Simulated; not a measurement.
# ZrH2 (quintet): wave-function methods side by side at scale of all distances = 1.122, def2-SVP

Aim: climb from Hartree-Fock through coupled cluster and multireference methods for ZrH2 (quintet) at one geometry and basis, and see what each rung misses.

Computed with an electronic-structure code, Gaussian basis. Level: def2-SVP, core rule «outside noble gas», up to 4 orbitals frozen.

To be run: UHF; CCSD(T) on ROHF; CCSD(T) on UHF; CISD; CCSDT(Q) on ROHF; CCSDT(Q) on UHF; CASSCF and MRCISD+Q, 6 electrons in 6 orbitals; CASSCF and NEVPT2, 6 electrons in 6 orbitals; CASSCF and MRCISD+Q, 6 electrons in 8 orbitals; CASSCF and NEVPT2, 6 electrons in 8 orbitals; Full CI; Full CI in the symmetry of the determinant.

18 further runs of the same task are left out: 2 for a known fault of the program, 12 that didn't finish, 4 set aside as unsound or not needed.

**1. The geometry**

The geometry derives from a PBE0/def2-TZVP stationary point (not a proven minimum). All distances are scaled together. No spin-orbit coupling is included. Elements past krypton take def2 core potentials.

3 atoms, charge 0, spin multiplicity 5.

Atoms are counted from 1 here; the program's logs count them from 0.

Bond lengths: Zr1–H2 2.209 Å, Zr1–H3 2.209 Å. Angles: H2–Zr1–H3 180.0°.

In the tables R marks a restricted open-shell determinant and U an unrestricted one; 'pair' is the active space of 6 electrons in 6 orbitals; 'valence' is the active space of 6 electrons in 8 orbitals; energies count from the table's Hartree-Fock row.

**2. UHF**

Input file in.yaml:

```yaml
crystal:
  periodic: [false, false, false]
  atoms:
    - {symbol: Zr, position_ang: [0.000000, 0.000000, 0.000000]}
    - {symbol: H, position_ang: [0.000000, 0.000000, -2.208994]}
    - {symbol: H, position_ang: [0.000000, 0.000000, 2.208994]}
basis:
  gaussian: {orbitals: def2-SVP}
magnetization: {spin_polarized: true, initial_magnetization: 4}
hamiltonian: {xc: hf}
output: {orbitals: {seedname: orbitals}}
```

On the command line:

```
dft run in.yaml --threads 1 --pin off --events-out ev --progress --plain --max-ram 2393MiB
```

What it wrote:

```text
Functional definition: HF
  name "HF"
  cite "Fock, Z. Phys. 61, 126 (1930) doi:10.1007/BF01340294"
  parent pbe
  exchange = exact_x
  correlation = 0
432 factors; integrals over basis functions are off by at most 1.6e-3 eV
mean field evaluation 1: about -1290.6391 eV, gradient 6.5e0 eV
mean field evaluation 2: about -1290.6496 eV, gradient 6.4e0 eV
mean field evaluation 4: about -1291.2968 eV, gradient 7.8e-1 eV
mean field evaluation 8: about -1291.3148 eV, gradient 7.5e-4 eV
mean field evaluation 16: about -1291.3148 eV, gradient 4.1e-4 eV
mean field evaluation 32: about -1292.1710 eV, gradient 5.0e-1 eV
mean field evaluation 64: about -1290.6391 eV, gradient 6.5e0 eV
mean field evaluation 96: about -1292.0930 eV, gradient 2.3e-1 eV
mean field evaluation 128: about -1291.9538 eV, gradient 7.6e-1 eV
mean field evaluation 160: about -1291.8690 eV, gradient 1.0e0 eV
mean field evaluation 192: about -1292.2074 eV, gradient 4.2e-2 eV
mean field evaluation 224: about -1291.6328 eV, gradient 3.9e-1 eV
mean field evaluation 256: about -1291.6401 eV, gradient 1.2e-1 eV
mean field evaluation 288: about -1292.0906 eV, gradient 1.5e0 eV
mean field evaluation 320: about -1291.3011 eV, gradient 3.0e-1 eV
mean field -1292.18451092 eV, -47.4869049023 hartree, gradient 4.2e-6 eV, S^2 6.005652; 14 other end points of the search recorded, 0 dependent functions left out
reference -1292.18451092 eV, -47.4869049023 hartree; 9, 5 occupied and 32, 36 virtual orbitals, 432 factors
Total energy: -1292.18451092 eV, -47.4869049023 hartree
```

Run time: 1.9 s. Hardware: 1 thread of Arm Neoverse V1, shared host.

From the report: ⟨S²⟩ of the determinant 6.006 (pure quintet: 6.00).

**3. CCSD(T) on ROHF**

Edit in.yaml of step 2 so:

```diff
@@ -8,4 +8,4 @@
   gaussian: {orbitals: def2-SVP}
-magnetization: {spin_polarized: true, initial_magnetization: 4}
-hamiltonian: {xc: hf}
-output: {orbitals: {seedname: orbitals}}
+magnetization: {spin_polarized: false, initial_magnetization: 4}
+correlation: {method: ccsd_t, electrons: outside_noble_gas}
+output: {forces: true}
```

Same command.

What it wrote, shortened:

```text
Functional definition: HF
  name "HF"
  cite "Fock, Z. Phys. 61, 126 (1930) doi:10.1007/BF01340294"
  parent pbe
[...]
432 factors; integrals over basis functions are off by at most 1.6e-3 eV
[...]
mean field -1292.08029941 eV, -47.4830752000 hartree, gradient 5.1e-6 eV, S^2 6.000000; 51 other end points of the search recorded, 0 dependent functions left out
[...]
determinant -1292.08029941 eV, -47.4830752000 hartree, with singles and doubles -1293.80235560 eV, -47.5463595974 hartree
determinant -1291.96184743 eV, -47.4787221700 hartree, with singles and doubles -1293.71646268 eV, -47.5432030910 hartree
determinant -1291.96006186 eV, -47.4786565514 hartree, with singles and doubles -1293.72378043 eV, -47.5434720134 hartree
determinant -1291.52215085 eV, -47.4625636185 hartree, with singles and doubles -1293.39145593 eV, -47.5312593131 hartree
[...]
4 core orbitals not correlated: weight in the atoms' cores, before any rotation towards them, 0.999 or more for the frozen orbitals, at most 0.001 for the correlated occupied ones
reference -1291.37229058 eV, -47.4570563552 hartree; 5, 1 occupied and 32, 36 virtual orbitals, 432 factors
second order -1.73535355 eV of doubles, -0.15286287 eV of singles
cycle   1  -1.86853234 eV  change   -5.2e-1 eV  update   7.4e-2
[...]
cycle  32  -2.47628091 eV  change   -3.9e-9 eV  update   7.7e-8
perturbative correction -0.09329751 eV, -0.0034286202 hartree
WARN: these amplitudes may be one of several solutions (largest doubles amplitude 0.13, level shift 8.23 eV)
[...]
Total energy: -1293.94186899 eV, -47.5514866202 hartree
Atom 0 at     0.000000     0.000000     0.000000 Å, force     0.000000    -0.000000    -0.000000 eV/Å
Atom 1 at     0.000000     0.000000    -2.208994 Å, force     0.000000    -0.000000     0.802644 eV/Å
Atom 2 at     0.000000     0.000000     2.208994 Å, force    -0.000000    -0.000000    -0.802643 eV/Å
Dipole moment:     0.000000     0.000000     0.000000 e Å
```

Wall time 16 s (1 thread of Arm Neoverse V1, shared host).

From the report: correlation -2.5696 eV; T1 0.035; largest double amplitude 0.13. The report flags that the cluster equations may have other roots.

**4. CCSD(T) on UHF**

Edit in.yaml of step 3 so:

```diff
@@ -8,3 +8,3 @@
   gaussian: {orbitals: def2-SVP}
-magnetization: {spin_polarized: false, initial_magnetization: 4}
+magnetization: {spin_polarized: true, initial_magnetization: 4}
 correlation: {method: ccsd_t, electrons: outside_noble_gas}
```

Launched as before.

What it wrote, shortened:

```text
Functional definition: HF
  name "HF"
  cite "Fock, Z. Phys. 61, 126 (1930) doi:10.1007/BF01340294"
  parent pbe
[...]
432 factors; integrals over basis functions are off by at most 1.6e-3 eV
[...]
mean field -1292.18451092 eV, -47.4869049023 hartree, gradient 2.1e-6 eV, S^2 6.005652; 52 other end points of the search recorded, 0 dependent functions left out
determinant -1292.18451092 eV, -47.4869049023 hartree, with singles and doubles -1293.88834630 eV, -47.5495196975 hartree
determinant -1292.06170589 eV, -47.4823919004 hartree, with singles and doubles -1293.80308716 eV, -47.5463864819 hartree
determinant -1292.06004717 eV, -47.4823309436 hartree, with singles and doubles -1293.79557268 eV, -47.5461103297 hartree
determinant -1291.79878197 eV, -47.4727296248 hartree, with singles and doubles -1293.91670162 eV, -47.5505617362 hartree
[...]
4 core orbitals not correlated: weight in the atoms' cores, before any rotation towards them, 0.999 or more for the frozen orbitals, at most 0.001 for the correlated occupied ones
reference -1291.79878197 eV, -47.4727296248 hartree; 5, 1 occupied and 32, 36 virtual orbitals, 432 factors
second order -1.49019568 eV of doubles, -0.00000000 eV of singles
cycle   1  -1.62347121 eV  change   -4.3e-1 eV  update   7.1e-2
[...]
cycle  30  -2.13763649 eV  change    3.0e-8 eV  update   1.9e-7
perturbative correction -0.07530534 eV, -0.0027674202 hartree
WARN: these amplitudes may be one of several solutions (largest doubles amplitude 0.12, level shift 5.14 eV)
[...]
Total energy: -1294.01172380 eV, -47.5540537371 hartree
Atom 0 at     0.000000     0.000000     0.000000 Å, force    -0.000000     0.000000    -0.000000 eV/Å
Atom 1 at     0.000000     0.000000    -2.208994 Å, force    -0.000000     0.000000     0.804578 eV/Å
Atom 2 at     0.000000     0.000000     2.208994 Å, force    -0.000000     0.000000    -0.804577 eV/Å
Dipole moment:    -0.000000    -0.000000     0.000000 e Å
```

Wall time 16 s (1 thread of Arm Neoverse V1, shared host).

From the report: ⟨S²⟩ of the determinant 6.074 (pure quintet: 6.00); correlation -2.2129 eV; T1 0.037; largest double amplitude 0.12. The report flags that the cluster equations may have other roots.

**5. CISD**

Input file in.yaml:

```yaml
crystal:
  periodic: [false, false, false]
  atoms:
    - {symbol: Zr, position_ang: [0.000000, 0.000000, 0.000000]}
    - {symbol: H, position_ang: [0.000000, 0.000000, -2.208994]}
    - {symbol: H, position_ang: [0.000000, 0.000000, 2.208994]}
basis:
  gaussian: {orbitals: def2-SVP}
magnetization: {spin_polarized: false, initial_magnetization: 4}
correlation: {active_space: {ras: {orbitals: [1, 4, 32], electrons: 6, max_holes: 2, max_particles: 2}, fixed_orbitals: true}}
```

Launched as before.

What it wrote, shortened:

```text
Functional definition: HF
  name "HF"
  cite "Fock, Z. Phys. 61, 126 (1930) doi:10.1007/BF01340294"
  parent pbe
[...]
432 factors; integrals over basis functions are off by at most 1.6e-3 eV
[...]
mean field -1292.08029941 eV, -47.4830752000 hartree, gradient 5.1e-6 eV, S^2 6.000000; 33 other end points of the search recorded, 0 dependent functions left out
reference -1292.08029941 eV, -47.4830752000 hartree; 9, 5 occupied and 32, 36 virtual orbitals, 432 factors
state -1293.84841777 eV, -47.5480523511 hartree
Total energy: -1293.84841777 eV, -47.5480523511 hartree
```

It took 3.7 s on 1 thread of Arm Neoverse V1, shared host.

From the report: 15,824 determinants.

**6. CCSDT(Q) on ROHF**

Edit in.yaml of step 5 so:

```diff
@@ -9,2 +9,2 @@
 magnetization: {spin_polarized: false, initial_magnetization: 4}
-correlation: {active_space: {ras: {orbitals: [1, 4, 32], electrons: 6, max_holes: 2, max_particles: 2}, fixed_orbitals: true}}
+correlation: {method: ccsdt_q, electrons: outside_noble_gas}
```

Same command.

What it wrote, shortened:

```text
Functional definition: HF
  name "HF"
  cite "Fock, Z. Phys. 61, 126 (1930) doi:10.1007/BF01340294"
  parent pbe
[...]
739 factors; integrals over basis functions are off by at most 1.8e-7 eV
[...]
mean field -1292.08032957 eV, -47.4830763082 hartree, gradient 7.2e-6 eV, S^2 6.000000; 54 other end points of the search recorded, 0 dependent functions left out
[...]
determinant -1292.08032957 eV, -47.4830763082 hartree, with singles and doubles -1293.80237729 eV, -47.5463603947 hartree
determinant -1291.96187708 eV, -47.4787232594 hartree, with singles and doubles -1293.71648302 eV, -47.5432038386 hartree
determinant -1291.96009183 eV, -47.4786576528 hartree, with singles and doubles -1293.72380065 eV, -47.5434727564 hartree
determinant -1291.52218155 eV, -47.4625647467 hartree, with singles and doubles -1293.39147541 eV, -47.5312600292 hartree
[...]
determinant -1291.37231467 eV, -47.4570572404 hartree, with singles and doubles -1293.84858480 eV, -47.5480584894 hartree
determinant -1291.19834114 eV, -47.4506638313 hartree, with singles and doubles -1293.67113950 eV, -47.5415374947 hartree
determinant -1290.95244011 eV, -47.4416271349 hartree, with singles and doubles -1293.65305556 eV, -47.5408729222 hartree
[...]
4 core orbitals not correlated: weight in the atoms' cores, before any rotation towards them, 0.999 or more for the frozen orbitals, at most 0.001 for the correlated occupied ones
reference -1291.37231467 eV, -47.4570572404 hartree; 5, 1 occupied and 32, 36 virtual orbitals, 739 factors
second order -1.73535384 eV of doubles, -0.15286526 eV of singles
cycle   1  -1.86853080 eV  change   -5.2e-1 eV  update   7.5e-2
[...]
cycle  38  -2.64344391 eV  change   -1.9e-7 eV  update   6.3e-8
perturbative correction -0.01217555 eV, -0.0004474433 hartree
WARN: these amplitudes may be one of several solutions (largest doubles amplitude 0.48, level shift 8.23 eV)
Total energy: -1294.02793413 eV, -47.5546494557 hartree
```

It took 34 s on 1 thread of Arm Neoverse V1, shared host.

From the report: correlation -2.6556 eV; T1 0.036; largest double amplitude 0.48. The report flags that the cluster equations may have other roots.

**7. CCSDT(Q) on UHF**

Edit in.yaml of step 6 so:

```diff
@@ -8,3 +8,3 @@
   gaussian: {orbitals: def2-SVP}
-magnetization: {spin_polarized: false, initial_magnetization: 4}
+magnetization: {spin_polarized: true, initial_magnetization: 4}
 correlation: {method: ccsdt_q, electrons: outside_noble_gas}
```

The command is unchanged.

What it wrote, shortened:

```text
Functional definition: HF
  name "HF"
  cite "Fock, Z. Phys. 61, 126 (1930) doi:10.1007/BF01340294"
  parent pbe
[...]
739 factors; integrals over basis functions are off by at most 1.8e-7 eV
[...]
mean field -1292.18454112 eV, -47.4869060122 hartree, gradient 5.1e-6 eV, S^2 6.005652; 52 other end points of the search recorded, 0 dependent functions left out
determinant -1292.18454112 eV, -47.4869060122 hartree, with singles and doubles -1293.88836778 eV, -47.5495204870 hartree
determinant -1292.06173583 eV, -47.4823930008 hartree, with singles and doubles -1293.80310800 eV, -47.5463872477 hartree
determinant -1292.06007681 eV, -47.4823320329 hartree, with singles and doubles -1293.79560985 eV, -47.5461116957 hartree
determinant -1291.79881204 eV, -47.4727307299 hartree, with singles and doubles -1293.91672519 eV, -47.5505626025 hartree
[...]
determinant -1291.64074311 eV, -47.4669218036 hartree, with singles and doubles -1293.74587020 eV, -47.5442837976 hartree
determinant -1291.60983171 eV, -47.4657858309 hartree, with singles and doubles -1293.50375488 eV, -47.5353862237 hartree
determinant -1291.31485495 eV, -47.4549456348 hartree, with singles and doubles -1293.70559306 eV, -47.5428036400 hartree
4 core orbitals not correlated: weight in the atoms' cores, before any rotation towards them, 0.999 or more for the frozen orbitals, at most 0.001 for the correlated occupied ones
reference -1291.79881204 eV, -47.4727307299 hartree; 5, 1 occupied and 32, 36 virtual orbitals, 739 factors
second order -1.49019334 eV of doubles, -0.00000000 eV of singles
cycle   1  -1.62346529 eV  change   -4.3e-1 eV  update   7.2e-2
[...]
cycle  29  -2.26273651 eV  change    4.8e-7 eV  update   2.9e-7
perturbative correction -0.00613926 eV, -0.0002256138 hartree
WARN: these amplitudes may be one of several solutions (largest doubles amplitude 0.28, level shift 5.14 eV)
Total energy: -1294.06768782 eV, -47.5561103767 hartree
```

It took 33 s on 1 thread of Arm Neoverse V1, shared host.

From the report: ⟨S²⟩ of the determinant 6.074 (pure quintet: 6.00); correlation -2.2689 eV; T1 0.041; largest double amplitude 0.28. The report flags that the cluster equations may have other roots.

[end of part 1 of 2]
